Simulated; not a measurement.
**BaTiO3: stress in a strained cell**

BaTiO3 is deformed so: equal xy, yz and zx engineering shear strains of +3 %. What stress and forces result, by LAPW, PAW and all-electron datasets made for the crystal?

Program: an electronic-structure code. Level of theory: DFT LDA, scalar-relativistic. These are calculated values, not measurements.

### 1 The structure to begin with

Symmetry: R3m, No. 160, trigonal system. Conventional cell: a = 5.655 Å, b = 5.655 Å, c = 6.953 Å, α = 90.00°, β = 90.00°, γ = 120.00°. Ba (site symmetry 3m) is surrounded by 12 O at 2.79 to 2.88 Å. Around Ti (site symmetry 3m) lie 6 O at 1.88 to 2.14 Å. O (site symmetry m) is surrounded by 2 Ti at 1.88 to 2.14 Å.

As a file:

```cif
data_structure
_symmetry_space_group_name_H-M 'R3m:H'
_symmetry_Int_Tables_number 160
_cell_length_a 5.6553
_cell_length_b 5.6553
_cell_length_c 6.9532
_cell_angle_alpha 90.000
_cell_angle_beta 90.000
_cell_angle_gamma 120.000
_cell_volume 192.59
loop_
_atom_site_label
_atom_site_type_symbol
_atom_site_symmetry_multiplicity
_atom_site_Wyckoff_symbol
_atom_site_fract_x
_atom_site_fract_y
_atom_site_fract_z
_atom_site_occupancy
Ba1 Ba 3 a 0.00000 0.00000 0.00000 1
Ti1 Ti 3 a 0.33333 0.66667 0.18067 1
O1 O 9 b 0.17003 0.34007 0.32157 1
```

The file gives the conventional cell by its symmetry; the runs use the cell typed in the input.

Atoms are numbered in the order of the input: Ba1, Ti2, O3, O4, O5.

### 2 The deformed structure

Space group R3m before, P1 after.

### 3 LAPW, all electrons

Input file input.yaml:

```yaml
crystal:
  lattice:
    - [2.8869224562, 1.7097359684, 2.3846349549]
    - [-2.7684138588, 1.6249059237, 2.2998049102]
    - [-0.014210675, -3.2303439697, 2.2687549588]
  atoms:
    - { symbol: Ba, position: [0.0, 0.0, 0.0] }
    - { symbol: Ti, position: [0.514, 0.514, 0.514] }
    - { symbol: O, position: [0.4916, 0.4916, 0.9815] }
    - { symbol: O, position: [0.4916, 0.9815, 0.4916] }
    - { symbol: O, position: [0.9815, 0.4916, 0.4916] }
kpoints:
  mp_grid: { grid: [9, 9, 9] }
  band_path:
    path:
      - [0.0, 0.0, 0.0]
      - [0.0, 0.5, 0.0]
      - [0.0, 0.0, -0.5]
      - [0.0, 0.0, 0.0]
      - [-0.5, 0.0, 0.0]
      - [-0.5, -0.5, 0.5]
      - [0.0, 0.0, 0.0]
      - [-0.5, 0.0, 0.5]
      - [-0.5, -0.5, 0.0]
    npoints: 5
scf:
  occupations: { method: fermi_dirac, width: 0.05 }
hamiltonian:
  xc: lda
  pseudopotentials: { kind: all_electron, lapw: { basis_error: 0.001 } }
output:
  forces: true
  stress: true
  eigenvalues: true
```

On the command line:

```bash
dft run input.yaml --threads 2 --pin off --max-ram 8192MiB --backend cpu --events-out ev --progress --plain --runs-dir out
```

What it wrote:

```text
LAPW: plane waves up to 10.907 Å⁻¹, error target 1.0e-3 eV per atom; small_component_spin mean_spin; O in spheres of 0.862 Å, 8 of its electrons in bands, Dirac shells []; Ti in spheres of 0.987 Å, 20 of its electrons in bands, Dirac shells []; Ba in spheres of 1.088 Å, 28 of its electrons in bands, Dirac shells []
Engine: dft
Pseudopotentials: kind: all_electron
Pseudopotential: Ba, LAPW, valence charge 28, Koelling and Harmon's equation, gaussian nucleus
Pseudopotential: Ti, LAPW, valence charge 20, Koelling and Harmon's equation, gaussian nucleus
Pseudopotential: O, LAPW, valence charge 8, Koelling and Harmon's equation, gaussian nucleus
Functional definition: SPW92
  exchange = slater_x
  correlation = pw_c
Crystal: 5 atoms, lattice volume = 64.153 Å³
Basis set: ecut = 453.22020362995573 eV, 1391 PW (Γ), exchange–correlation at level 2
Bands: 44, of which v1, the nominal top of the filled ones, is band 36 counted from 1 (35 counted from 0)
Symmetry: 1 space group operations
Space group: P1 (ITA 1), of the structure as read, at distance tolerance 4.0e-5 Å
k-points: 365 of 729 (time reversal used)
Non-local potential: Ba, projectors of the file, none
Non-local potential: Ti, projectors of the file, none
Non-local potential: O, projectors of the file, none
Initial density: superposition of atomic densities (chi_scale 0.1, normalization cell, long waves kept (reshape's long-wave potential 0.00 eV rms))
Initial wavefunctions: plane waves of lowest kinetic energy (no species holds an atomic orbital)
Functional: x = slater, c = lda
iter 1 solved again at ethr=2.02e-2 eV; its pass at ethr=1.00e-1 eV (dr2=1.46e1 eV) is discarded
SCF iter   1: F=—  HF=-250510.089201 eV  |F-HF|=—  |Δ(HF+E_count)|=         —  Δρ=1.39e-1  dr2=1.45e1  ethr=2.02e-2  ⟨swp⟩=2.0  Hψ=105823  notcnv=0
preconditioner: auto → Resta (q_TF=auto, 2.781 Å⁻¹)  ε∞=3.3  [insulator: Δε(μ)=6.110 eV  Ē_g=18.736 eV  σ=0.050 eV  W_gap=1.00  n_scr=26 (ndim 8)  ℏωp=28.6 eV  f_vac=0.000  D(μ)=0.00/eV (n_scr^D=0)  ε∞_Penn≈3.3]
SCF iter   2: F=—  HF=-250506.349371 eV  |F-HF|=—  |Δ(HF+E_count)|=    3.74e0  Δρ=8.71e-2  dr2=6.44e0  ethr=2.02e-2  ⟨swp⟩=3.0  Hψ=54825  notcnv=0
SCF iter   3: F=—  HF=-250504.491308 eV  |F-HF|=—  |Δ(HF+E_count)|=    1.86e0  Δρ=4.40e-2  dr2=1.57e0  ethr=8.94e-3  ⟨swp⟩=3.0  Hψ=49422  notcnv=0
SCF iter   4: F=—  HF=-250504.110510 eV  |F-HF|=—  |Δ(HF+E_count)|=         —  Δρ=1.50e-2  dr2=1.74e-1  ethr=2.17e-3  ⟨swp⟩=3.0  Hψ=52879  notcnv=0
the basis was enlarged: its passes take 167.1 KiB over the memory plan, 2 of 2 planned eigensolver slots
SCF iter   5: F=—  HF=-250504.112059 eV  |F-HF|=—  |Δ(HF+E_count)|=   1.55e-3  Δρ=1.22e-2  dr2=1.38e-1  ethr=2.42e-4  ⟨swp⟩=3.0  Hψ=53355  notcnv=0
SCF iter   6: F=—  HF=-250504.076476 eV  |F-HF|=—  |Δ(HF+E_count)|=   3.56e-2  Δρ=4.87e-3  dr2=2.10e-2  ethr=1.92e-4  ⟨swp⟩=2.0  Hψ=49857  notcnv=0
iter 7 solved again at ethr=1.28e-6 eV; its pass at ethr=2.92e-5 eV (dr2=9.19e-4 eV) is discarded
SCF iter   7: F=—  HF=-250504.069605 eV  |F-HF|=—  |Δ(HF+E_count)|=   6.87e-3  Δρ=1.02e-3  dr2=9.19e-4  ethr=1.28e-6  ⟨swp⟩=2.0  Hψ=82974  notcnv=0
SCF iter   8: F=—  HF=-250504.069358 eV  |F-HF|=—  |Δ(HF+E_count)|=   2.47e-4  Δρ=1.81e-4  dr2=2.78e-5  ethr=1.28e-6  ⟨swp⟩=2.0  Hψ=48912  notcnv=0
SCF iter   9: F=—  HF=-250504.069357 eV  |F-HF|=—  |Δ(HF+E_count)|=   9.56e-7  Δρ=2.28e-5  dr2=3.17e-7  ethr=3.86e-8  ⟨swp⟩=2.0  Hψ=48910  notcnv=0
SCF iter  10: F=-250504.069357 eV  HF=-250504.069357 eV  |F-HF|=1.08e-7  |Δ(HF+E_count)|=   3.30e-8  Δρ=9.97e-6  dr2=7.44e-8  ethr=4.40e-10  ⟨swp⟩=3.0  Hψ=51135  notcnv=0
SCF 1 converged in 10 iterations: F = -250504.069357 eV  dr2 = 7.44e-8
NSCF: frozen V_eff on 41 k-points
SCF converged after 10 iterations
Free energy (F): -250504.069357 eV
Harris-Foulkes:  -250504.069357 eV  (|F-HF|=1.08e-7)
Internal energy: -250504.069357 eV  (E = F + TS)
E sigma→0 (E₀):  -250504.069357 eV
Fermi energy:    13.009476 eV
--- Per-component energies (eV) ---
  E_band       = -8666.900776
  E_kinetic    = 265120.495057
  E_xc         = -6982.705171
  E_electrostatic = -508641.859243  (all electrons and nuclei)
  E_smearing   = -0.000000  (= −TS)
  E_closure    = 0.000000  (closes the sum)
  E_atoms      = -250460.715583  (free atoms, spherical and without spin; not in F)
  Σ components = -250504.069357   (vs F -250504.069357, Δ=0.00e0)
  Basis errors (estimates in eV, not in F): energy 4.7e-4 per atom: plane waves 4.3e-4 (2.6e-4 summed), levels above the bands 1.0e-65, relativity 1.6e-8, radial functions 4.5e-5, core shells 2.5e-7; eigenvalues (radial functions only) 3.5e-6; not estimated: angular momenta, meshes, grids; target (lapw.basis_error) 1.0e-3; muffin-tin radii O 0.862 Å, Ti 0.987 Å, Ba 1.088 Å
--- Forces (eV/Å), atoms counted from 1 ---
  atom   1  Ba     0.02616933     0.01140582     0.11760873
  atom   2  Ti     0.36416881     0.24673625     0.04950707
  atom   3  O      0.03765736    -0.24428244     0.01212256
  atom   4  O     -0.21877891     0.14141603     0.01812062
  atom   5  O     -0.20921189    -0.15527250    -0.19738614
  max |Σ_I F_I| component: 2.72e-5 eV/Å
--- Stress (GPa, compression-positive) ---
       -5.086928      -2.937707      -2.559429
       -2.937707      -5.660768      -2.837397
       -2.559429      -2.837397      -5.552637
  P = ⅓ Tr σ = -5.4334 GPa (-54.334 kbar)
--- Band table (eV; the first three rows and the last of 365) ---
  k-point 0: bands = ["-517.3625", "-488.1658", "-488.1640", "-488.0398", "-425.7885", "-425.7724", "-425.7655", "-221.5575", "-158.9435", "-158.9422", "-158.9409", "-68.0824", "-68.0811", "-68.0802", "-68.0792", "-68.0780", "-43.7595", "-20.3729", "-20.3638", "-20.3256", "-12.7478", "-4.7074", "-4.0552", "-3.8594", "1.9973", "2.1439", "2.1522", "9.5502", "9.6477", "9.6699", "10.4236", "10.5566", "10.7441", "11.3346", "11.4479", "11.5231", "14.1110", "14.1406", "14.3215", "16.1982", "16.5313", "16.6751", "17.0831", "19.0951"]
  k-point 1: bands = ["-517.3625", "-488.1658", "-488.1640", "-488.0398", "-425.7885", "-425.7724", "-425.7655", "-221.5575", "-158.9435", "-158.9422", "-158.9409", "-68.0824", "-68.0811", "-68.0802", "-68.0792", "-68.0780", "-43.7594", "-20.3766", "-20.3675", "-20.3253", "-12.7324", "-4.6979", "-4.0444", "-3.8704", "2.0192", "2.1697", "2.1958", "9.3984", "9.5374", "9.6351", "10.2905", "10.3681", "10.6667", "11.1113", "11.4238", "11.4667", "14.1433", "14.3240", "14.4445", "16.2388", "16.8080", "16.9253", "17.3262", "19.4077"]
  k-point 2: bands = ["-517.3625", "-488.1658", "-488.1640", "-488.0398", "-425.7885", "-425.7724", "-425.7655", "-221.5575", "-158.9435", "-158.9422", "-158.9409", "-68.0823", "-68.0811", "-68.0802", "-68.0792", "-68.0780", "-43.7590", "-20.3940", "-20.3686", "-20.3244", "-12.6930", "-4.7179", "-3.9793", "-3.8838", "2.0752", "2.2280", "2.3135", "8.8316", "9.3966", "9.5548", "10.0224", "10.0441", "10.4353", "10.7292", "11.2117", "11.3168", "14.1830", "14.8004", "14.8786", "16.2592", "17.3883", "17.5852", "17.9504", "20.2166"]
  k-point 364: bands = ["-517.3625", "-488.1658", "-488.1640", "-488.0398", "-425.7885", "-425.7724", "-425.7655", "-221.5575", "-158.9435", "-158.9422", "-158.9409", "-68.0824", "-68.0810", "-68.0802", "-68.0792", "-68.0780", "-43.7585", "-20.3803", "-20.3701", "-20.3603", "-12.6280", "-4.8825", "-4.0014", "-3.6568", "2.1502", "2.3477", "2.4700", "8.1701", "8.9412", "9.1451", "9.3315", "9.6420", "10.4439", "10.6930", "10.8085", "10.9253", "14.6736", "15.3795", "15.4592", "17.0010", "18.1602", "18.7445", "19.5691", "20.7246"]
```

Wall time 8 min (2 threads of Intel Xeon Platinum 8375C at 2.90GHz (Ice Lake), shared host); peak memory 2.8 GiB.

Result: pressure -5.43 GPa; gap 2.22 eV, indirect from R2 to Γ; largest force 0.443 eV/Å.

### 4 PAW on the default files

Edit input.yaml of step 3 so:

```diff
@@ -13,14 +13,2 @@
   mp_grid: { grid: [9, 9, 9] }
-  band_path:
-    path:
-      - [0.0, 0.0, 0.0]
-      - [0.0, 0.5, 0.0]
-      - [0.0, 0.0, -0.5]
-      - [0.0, 0.0, 0.0]
-      - [-0.5, 0.0, 0.0]
-      - [-0.5, -0.5, 0.5]
-      - [0.0, 0.0, 0.0]
-      - [-0.5, 0.0, 0.5]
-      - [-0.5, -0.5, 0.0]
-    npoints: 5
 scf:
@@ -29,3 +17,3 @@
   xc: lda
-  pseudopotentials: { kind: all_electron, lapw: { basis_error: 0.001 } }
+  pseudopotentials: { kind: paw }
 output:
@@ -34 +22,2 @@
   eigenvalues: true
+  efg: { contact_densities: true }
```

On the command line:

```bash
dft run input.yaml --threads 2 --pin off --max-ram 8192MiB --backend cpu --events-out ev --progress --plain --runs-dir out
```

What it wrote:

```text
Ba: output.efg is read without spin–orbit coupling, which moves field gradients at and beside such atoms by some per cent and up to a factor of two; PAW files take it under magnetization.noncollinear and magnetization.spin_orbit
Engine: dft
Pseudopotentials: kind: paw
Pseudopotential: Ba, paw, valence charge 10, recommended cutoff 420 eV (normal)
Pseudopotential: Ti, paw, valence charge 12, recommended cutoff 420 eV (normal)
Pseudopotential: O, paw, valence charge 6, recommended cutoff 420 eV (normal)
Functional definition: SPW92
  exchange = slater_x
  correlation = pw_c
Crystal: 5 atoms, lattice volume = 64.153 Å³
Basis set: ecut = 420 eV, 1263 PW (Γ)
Bands: 25, of which v1, the nominal top of the filled ones, is band 20 counted from 1 (19 counted from 0)
Symmetry: 1 space group operations
Space group: P1 (ITA 1), of the structure as read, at distance tolerance 4.0e-5 Å
k-points: 365 of 729 (time reversal used)
Non-local potential: Ba, projectors of the file, l = 0: 3, l = 1: 2, l = 2: 2, l = 3: 2
Non-local potential: Ti, projectors of the file, l = 0: 3, l = 1: 2, l = 2: 3, l = 3: 1
Non-local potential: O, projectors of the file, l = 0: 2, l = 1: 2, l = 2: 1
PAW form: soft (Blöchl's): semilocal exchange-correlation on the pseudo side does not see the compensation charge
PAW frozen core: Ba, regenerated for the run's functional, and the local potential with it (the file was generated under x = pbe(κ = 0.804, μ = 0.2195149727645171), c = pbe(β = 0.06672455060314922))
PAW frozen core: Ti, regenerated for the run's functional, and the local potential with it (the file was generated under x = pbe(κ = 0.804, μ = 0.2195149727645171), c = pbe(β = 0.06672455060314922))
PAW frozen core: O, regenerated for the run's functional, and the local potential with it (the file was generated under x = pbe(κ = 0.804, μ = 0.2195149727645171), c = pbe(β = 0.06672455060314922))
PAW one-centre angular grid: Ba, 194 points (default); XC on 64 Gauss nodes
PAW one-centre angular grid: Ti, 590 points (default); XC on 64 Gauss nodes
PAW one-centre angular grid: O, 110 points (default); XC on 64 Gauss nodes
Initial density: superposition of atomic densities (neutral atoms: chi_scale 0, normalization atom), corrected by the library's trained network
Initial wavefunctions: pseudopotential atomic-orbital guess
Functional: x = slater, c = lda
SCF iter   1: F=—  HF=-9904.446045 eV  |F-HF|=—  |Δ(HF+E_count)|=         —  Δρ=1.89e-2  dr2=2.22e-1  ethr=1.77e-3  ⟨swp⟩=6.1  Hψ=45646  notcnv=0
preconditioner: auto → Resta (q_TF=auto, 2.522 Å⁻¹)  ε∞=5.8  [insulator: Δε(μ)=2.058 eV  Ē_g=11.977 eV  σ=0.050 eV  W_gap=1.00  n_scr=18 (ndim 8)  ℏωp=26.2 eV  f_vac=0.000  D(μ)=0.00/eV (n_scr^D=0)  ε∞_Penn≈5.8]
SCF iter   2: F=—  HF=-9904.405003 eV  |F-HF|=—  |Δ(HF+E_count)|=   4.10e-2  Δρ=5.79e-3  dr2=2.61e-2  ethr=5.55e-4  ⟨swp⟩=2.8  Hψ=18204  notcnv=0  defer=286
SCF iter   3: F=—  HF=-9904.401011 eV  |F-HF|=—  |Δ(HF+E_count)|=   3.99e-3  Δρ=2.05e-3  dr2=3.38e-3  ethr=6.53e-5  ⟨swp⟩=1.8  Hψ=9396  notcnv=0  defer=286
SCF iter   4: F=—  HF=-9904.400367 eV  |F-HF|=—  |Δ(HF+E_count)|=   6.44e-4  Δρ=1.91e-4  dr2=3.65e-5  ethr=8.44e-6  ⟨swp⟩=1.9  Hψ=11731  notcnv=0  defer=286
SCF iter   5: F=—  HF=-9904.400365 eV  |F-HF|=—  |Δ(HF+E_count)|=   2.41e-6  Δρ=5.11e-5  dr2=1.74e-6  ethr=9.13e-8  ⟨swp⟩=2.0  Hψ=13807  notcnv=0  defer=286
SCF iter   6: F=—  HF=-9904.400364 eV  |F-HF|=—  |Δ(HF+E_count)|=   5.26e-7  Δρ=1.74e-5  dr2=1.30e-7  ethr=2.50e-10  ⟨swp⟩=10.2  Hψ=54078  notcnv=0
SCF iter   7: F=-9904.400364 eV  HF=-9904.400364 eV  |F-HF|=9.53e-9  |Δ(HF+E_count)|=   3.58e-8  Δρ=4.68e-6  dr2=1.26e-8  ethr=2.50e-10  ⟨swp⟩=4.0  Hψ=32541  notcnv=0
SCF 1 converged in 7 iterations: F = -9904.400364 eV  dr2 = 1.26e-8
SCF converged after 7 iterations
Free energy (F): -9904.400364 eV
Harris-Foulkes:  -9904.400364 eV  (|F-HF|=9.53e-9)
Internal energy: -9904.400364 eV  (E = F + TS)
E sigma→0 (E₀):  -9904.400364 eV
Fermi energy:    11.055057 eV
--- Per-component energies (eV) ---
  E_band       = -149.430647
  E_kinetic    = 966.685237
  E_local      = -2125.025952  (includes V_loc(G=0)·N_el)
  E_nonlocal   = 216.467234
  E_hartree    = 825.586248
  E_xc         = -485.135998
  E_vxc        = -542.487496  (∫ρ·V_xc dr)
  E_paw        = -6495.165943  (= ΣΔE_a)
  E_vpaw       = -316.248897  (= ΣTr[D̂ρ^β])
  E_aug_tail   = 0.007459  (compensation charges beyond the density's cutoff)
  E_ewald      = -2808.717879
  E_core_change = 0.899230  (= ΣΔE_core)
  E_smearing   = -0.000000  (= −TS)
  E_closure    = 0.000000  (closes the sum)
  Σ components = -9904.400364   (vs F -9904.400364, Δ=0.00e0)
--- Forces (eV/Å), atoms counted from 1 ---
  atom   1  Ba     0.02611521     0.01139400     0.11756141
  atom   2  Ti     0.35789649     0.24358379     0.07490954
  atom   3  O      0.03778568    -0.22815225     0.00256913
  atom   4  O     -0.20467178     0.13319100     0.00818688
  atom   5  O     -0.21717870    -0.16004764    -0.20319433
  max |Σ_I F_I| component: 5.31e-5 eV/Å
--- Stress (GPa, compression-positive) ---
       -5.215013      -2.923268      -2.539237
       -2.923268      -5.810185      -2.828184
       -2.539238      -2.828184      -5.672008
  P = ⅓ Tr σ = -5.5657 GPa (-55.657 kbar)
--- PAW observables at the nuclei: V_zz in 10²¹ V/m², potentials from the cell's mean, atoms counted from 1 ---
  atom   1  Ba V_zz =    +1.544765   η = 0.3925   by run symmetry: allowed
            electrostatic potential = -9628.181995 V   contact ρ = 2057490.131318 e/Å³
  atom   2  Ti V_zz =    +3.626819   η = 0.3226   by run symmetry: allowed
            electrostatic potential = -2530.238392 V   contact ρ = 56426.020244 e/Å³
  atom   3  O  V_zz =    -1.314935   η = 0.9644   by run symmetry: allowed
            electrostatic potential = -627.523470 V   contact ρ = 2125.313302 e/Å³
  atom   4  O  V_zz =    +1.337116   η = 0.9309   by run symmetry: allowed
            electrostatic potential = -627.522567 V   contact ρ = 2125.320068 e/Å³
  atom   5  O  V_zz =    +2.990111   η = 0.0496   by run symmetry: allowed
            electrostatic potential = -627.617421 V   contact ρ = 2125.239626 e/Å³
--- Band table (eV; the first three rows and the last of 365) ---
  k-point 0: bands = ["-45.7236", "-22.3330", "-22.3237", "-22.2845", "-14.7024", "-6.6631", "-6.0089", "-5.8128", "0.0432", "0.1898", "0.1981", "7.5959", "7.6929", "7.7150", "8.4696", "8.6023", "8.7898", "9.3801", "9.4932", "9.5683", "12.1584", "12.1879", "12.3683", "14.2442", "14.5778"]
  k-point 1: bands = ["-45.7235", "-22.3365", "-22.3274", "-22.2841", "-14.6870", "-6.6535", "-5.9982", "-5.8239", "0.0651", "0.2156", "0.2417", "7.4436", "7.5832", "7.6802", "8.3365", "8.4140", "8.7123", "9.1568", "9.4691", "9.5120", "12.1906", "12.3708", "12.4910", "14.2847", "14.8539"]
  k-point 2: bands = ["-45.7232", "-22.3535", "-22.3285", "-22.2833", "-14.6476", "-6.6733", "-5.9334", "-5.8372", "0.1212", "0.2740", "0.3593", "6.8768", "7.4424", "7.6001", "8.0686", "8.0905", "8.4813", "8.7748", "9.2573", "9.3618", "12.2300", "12.8459", "12.9237", "14.3050", "15.4325"]
  k-point 364: bands = ["-45.7228", "-22.3399", "-22.3298", "-22.3188", "-14.5826", "-6.8376", "-5.9552", "-5.6110", "0.1964", "0.3937", "0.5159", "6.2166", "6.9875", "7.1904", "7.3778", "7.6889", "8.4899", "8.7389", "8.8543", "8.9704", "12.7192", "13.4230", "13.5025", "15.0455", "16.2026"]
```

Wall time 38 s (2 threads of Intel Xeon Platinum 8375C at 2.90GHz (Ice Lake), shared host); peak memory 0.88 GiB.

Read from it: pressure -5.57 GPa; gap on the k mesh 2.28 eV (an odd mesh misses the zone boundary); largest force 0.439 eV/Å; Vzz Ba1 1.54 (η = 0.39), Ti2 3.63 (η = 0.32), O3 -1.31 (η = 0.96), O4 1.34 (η = 0.93) (10²¹ V/m²).

(Continued in part 2 of 2.)
